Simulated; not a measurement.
# BaZn: stiffness from strained cells, part 3 of 4

How stiff is the crystal, and how unevenly? Runs: cell and atoms relaxed (PAW); reference run (PAW); cell relaxed at 10 GPa (PAW); at 10 GPa (PAW); strain amplitude 0.0002 (PAW).

DFT r²SCAN.

**5. More of the same log: cell relaxed at 10 GPa**

The log, continued:

```text
SCF iter   4: F=—  HF=-9290.097436 eV  |F-HF|=—  |Δ(HF+E_count)|=   2.72e-5  Δρ=1.78e-4  dr2=9.55e-6  dr2_τ=8.97e-7  ethr=6.20e-7  ⟨swp⟩=2.0  Hψ=1234  notcnv=0
SCF iter   5: F=—  HF=-9290.097443 eV  |F-HF|=—  |Δ(HF+E_count)|=   6.61e-6  Δρ=8.91e-5  dr2=1.96e-6  dr2_τ=5.09e-8  ethr=4.34e-8  ⟨swp⟩=2.0  Hψ=1239  notcnv=0
SCF iter   6: F=—  HF=-9290.097446 eV  |F-HF|=—  |Δ(HF+E_count)|=   3.04e-6  Δρ=2.13e-5  dr2=3.06e-7  dr2_τ=9.93e-9  ethr=8.92e-9  ⟨swp⟩=2.0  Hψ=1494  notcnv=0
SCF iter   7: F=-9290.097446 eV  HF=-9290.097446 eV  |F-HF|=4.77e-9  |Δ(HF+E_count)|=   7.04e-8  Δρ=4.81e-6  dr2=1.61e-8  dr2_τ=4.36e-10  ethr=9.09e-10  ⟨swp⟩=4.4  Hψ=3019  notcnv=0
SCF 4 converged in 7 iterations: F = -9290.097446 eV  dr2 = 1.61e-8
relax step   4: F+E_penalty+E_count = -9290.09744574 eV  Δ(F+E_penalty+E_count) = -1.582e-1 eV  max|allowed force component| = 3.254e-30 eV/Å  Δτ_max = 0.0000 Å  P = +9.669 GPa  Ω = 52.550 Å³  energy of the carried Pulay correction = +1.088e-3 eV  (7 SCF iters, dr2 threshold 2.00e-7 eV, accepted)
Crystal: 2 atoms, lattice volume = 52.257 Å³
iter 1 solved again at ethr=4.64e-7 eV; its pass at ethr=3.10e-3 eV (dr2=1.02e-4 eV) is discarded
SCF iter   1: F=—  HF=-9290.079000 eV  |F-HF|=—  |Δ(HF+E_count)|=         —  Δρ=4.93e-4  dr2=1.02e-4  dr2_τ=7.77e-5  ethr=4.64e-7  ⟨swp⟩=2.0  Hψ=6355  notcnv=0
preconditioner: auto → none  [metal: Δε(μ)=0.065 eV  Ē_g=11.123 eV  σ=0.100 eV  W_gap=0.16  n_scr=6 (ndim 8)  ℏωp=23.0 eV  f_vac=0.000  D(μ)=1.37/eV (n_scr^D=6)]
SCF iter   2: F=—  HF=-9290.079533 eV  |F-HF|=—  |Δ(HF+E_count)|=   5.33e-4  Δρ=2.37e-4  dr2=1.30e-5  dr2_τ=3.39e-7  ethr=4.64e-7  ⟨swp⟩=2.0  Hψ=1461  notcnv=0
SCF iter   3: F=—  HF=-9290.079524 eV  |F-HF|=—  |Δ(HF+E_count)|=   9.59e-6  Δρ=5.38e-5  dr2=1.96e-6  dr2_τ=3.25e-8  ethr=5.90e-8  ⟨swp⟩=2.0  Hψ=1214  notcnv=0
SCF iter   4: F=-9290.079523 eV  HF=-9290.079523 eV  |F-HF|=9.11e-8  |Δ(HF+E_count)|=   4.05e-7  Δρ=1.96e-5  dr2=1.14e-7  dr2_τ=9.86e-9  ethr=9.09e-10  ⟨swp⟩=3.2  Hψ=3568  notcnv=0
SCF 5 converged in 4 iterations: F = -9290.079523 eV  dr2 = 1.14e-7
relax step   5: F+E_penalty+E_count = -9290.07952324 eV  Δ(F+E_penalty+E_count) = +1.792e-2 eV  max|allowed force component| = 2.112e-30 eV/Å  Δτ_max = 0.0000 Å  P = +9.986 GPa  Ω = 52.257 Å³  energy of the carried Pulay correction = +1.112e-3 eV  (4 SCF iters, dr2 threshold 2.00e-7 eV, accepted)
Initial wavefunctions: pseudopotential atomic-orbital guess (no wavefunctions were taken with the density)
iter 1 solved again at ethr=6.68e-6 eV; its pass at ethr=3.10e-3 eV (dr2=1.47e-3 eV) is discarded
SCF iter   1: F=—  HF=-9290.079114 eV  |F-HF|=—  |Δ(HF+E_count)|=         —  Δρ=8.15e-5  dr2=8.53e-7  dr2_τ=1.24e-6  ethr=6.68e-6  ⟨swp⟩=2.0  Hψ=7271  notcnv=0
eigensolver tolerance schedule: the retry pair's looser diagonalisation over-reported the residual by 1722.73 of it (diagonalisation noise at an unbounded share of the residual, at the tolerance the schedule requests for it); recorded, not acted on — ethr = c·dr2/N_el stays at c = 1.0e-1
preconditioner: auto → none  [metal: Δε(μ)=0.064 eV  Ē_g=11.132 eV  σ=0.100 eV  W_gap=0.16  n_scr=6 (ndim 8)  ℏωp=23.0 eV  f_vac=0.000  D(μ)=1.37/eV (n_scr^D=6)]
SCF iter   2: F=—  HF=-9290.079118 eV  |F-HF|=—  |Δ(HF+E_count)|=   3.98e-6  Δρ=7.00e-5  dr2=1.21e-6  dr2_τ=8.91e-8  ethr=3.88e-9  ⟨swp⟩=2.4  Hψ=1476  notcnv=0
SCF iter   3: F=—  HF=-9290.079119 eV  |F-HF|=—  |Δ(HF+E_count)|=   5.82e-7  Δρ=2.82e-5  dr2=2.84e-7  dr2_τ=1.61e-8  ethr=3.88e-9  ⟨swp⟩=2.0  Hψ=1236  notcnv=0
SCF iter   4: F=—  HF=-9290.079118 eV  |F-HF|=—  |Δ(HF+E_count)|=   9.80e-8  Δρ=4.93e-6  dr2=4.13e-9  dr2_τ=1.40e-9  ethr=1.29e-9  ⟨swp⟩=2.0  Hψ=1236  notcnv=0
SCF iter   5: F=—  HF=-9290.079118 eV  |F-HF|=—  |Δ(HF+E_count)|=   1.41e-8  Δρ=1.04e-6  dr2=1.45e-9  dr2_τ=4.96e-11  ethr=1.88e-11  ⟨swp⟩=2.0  Hψ=1494  notcnv=0
SCF iter   6: F=—  HF=-9290.079118 eV  |F-HF|=—  |Δ(HF+E_count)|=  4.55e-10  Δρ=4.77e-7  dr2=1.97e-10  dr2_τ=5.25e-12  ethr=6.61e-12  ⟨swp⟩=2.1  Hψ=1323  notcnv=0
SCF iter   7: F=-9290.079118 eV  HF=-9290.079118 eV  |F-HF|=5.46e-12  |Δ(HF+E_count)|=  1.82e-12  Δρ=1.10e-7  dr2=5.38e-12  dr2_τ=1.48e-13  ethr=1.00e-12  ⟨swp⟩=4.7  Hψ=4350  notcnv=0
SCF 6 converged in 7 iterations: F = -9290.079118 eV  dr2 = 5.38e-12
relax step   6: F+E_penalty+E_count = -9290.07911848 eV  Δ(F+E_penalty+E_count) = +4.048e-4 eV  max|allowed force component| = 6.935e-30 eV/Å  Δτ_max = 0.0000 Å  P = +9.975 GPa  Ω = 52.257 Å³  stress off target by 2.47e-2 GPa  SCF on the basis re-selected at this cell (its energy is not comparable with the rows above)  (7 SCF iters)
basis re-selected at this cell: Δ(F+E_penalty+E_count) = +4.048e-4 eV, ΔP = -0.010 GPa vs the last step (what re-selecting the basis moved, of the pressure what is left beyond the Pulay correction that the steps carried, after the strain that the cell walked since its last selection, with what the two solves' SCF thresholds leave and, on support functions, any second-order correction that the steps lacked; it is no measure of the basis error at this ecutwfc). This SCF's stress stands 2.47e-2 GPa from its target on what of the cell is left free (relax.cell.stress_tol is 5.00e-2 GPa) and its largest allowed force component is 6.94e-30 eV/Å (relax.f_tol is 2.00e-3 eV/Å): within both
SCF converged after 7 iterations
Free energy (F): -9290.079118 eV
Harris-Foulkes:  -9290.079118 eV  (|F-HF|=5.46e-12)
Internal energy: -9290.033307 eV  (E = F + TS)
E sigma→0 (E₀):  -9290.056213 eV
Entropy (-TS):   -0.045812 eV (-22.906 meV/atom)
Fermi energy:    10.752167 eV
--- Per-component energies (eV) ---
  E_band       = 12.266511
  E_kinetic    = 303.354420
  E_local      = -2027.736299  (includes V_loc(G=0)·N_el)
  E_nonlocal   = 668.343653
  E_hartree    = 848.808145
  E_xc         = -283.051442
  E_vxc        = -204.426828  (∫ρ·V_xc dr)
  E_paw        = -7095.777129  (= ΣΔE_a)
  E_vpaw       = -435.502703  (= ΣTr[D̂ρ^β])
  E_aug_tail   = -0.000051  (compensation charges beyond the density's cutoff)
  E_vtau       = 10.618039  (kinetic-family band-sum trace: ∫τ·v_τ [+ j·A + Jᵃ·Aᵃ] dr)
  E_ewald      = -1703.862401
  E_core_change = -0.112203  (= ΣΔE_core)
  E_smearing   = -0.045812  (= −TS)
  E_closure    = 0.000000  (closes the sum)
  Σ components = -9290.079118   (vs F -9290.079118, Δ=0.00e0)
--- Forces (eV/Å), atoms counted from 1 ---
  atom   1  Ba     0.00000000    -0.00000000    -0.00000000
  atom   2  Zn     0.00000000     0.00000000     0.00000000
  max |Σ_I F_I| component: 1.35e-29 eV/Å
--- Stress (GPa, compression-positive) ---
        9.975262       0.000000      -0.000000
        0.000000       9.975262       0.000000
       -0.000000       0.000000       9.975262
  P = ⅓ Tr σ = 9.9753 GPa (99.753 kbar)
--- Relaxed structure (5 steps of the walk, 5 accepted, 1 SCFs on fresh bases) ---
  F+E_penalty+E_count = -9290.07911848 eV   max|allowed force component| = 6.935e-30 eV/Å   (the final SCF, on the basis selected at the relaxed cell)
  cell:  # Å, volume = 52.2572 Å³
    - [3.7386544408787485, 1.552781017662209e-33, -1.1555579666323415e-33]
    - [1.552781017662209e-33, 3.7386544408787485, 0.0]
    - [-1.2839532962581573e-33, 0.0, 3.7386544408787485]
  atoms:
    - { symbol: Ba, position: [-6.489707004081532e-35, -1.2291111738629175e-37, -2.6828882437594616e-47] }
    - { symbol: Zn, position: [0.5, 0.5, 0.5] }
```

It took 50 s on 1 thread of Arm Neoverse V1, shared host; peak memory 0.5 GiB.

The steps of the relaxation:

```tsv
step	energy from step 1 (eV/cell)	largest force component (eV/Å)	pressure (GPa)	volume (Å³)
1	0.0000	0.0000	0.03	67.94
2	0.1199	0.0000	4.59	58.48
3	0.5345	0.0000	12.39	50.24
4	0.3764	0.0000	9.67	52.55
5	0.3943	0.0000	9.99	52.26
6	0.3947	0.0000	9.98	52.26
```

Step 1 is the start. Step 6 repeats the geometry before on a plane-wave basis chosen anew for that cell, so the energy can jump there without any move; the table keeps such jumps.

| input's cell | before | after | change |
| --- | --- | --- | --- |
| a (Å) | 4.081 | 3.739 | -8.4 % |
| b (Å) | 4.081 | 3.739 | -8.4 % |
| c (Å) | 4.081 | 3.739 | -8.4 % |
| volume (Å³/atom) | 33.97 | 26.13 | -23.1 % |

(Part 3 of 4 ends here.)
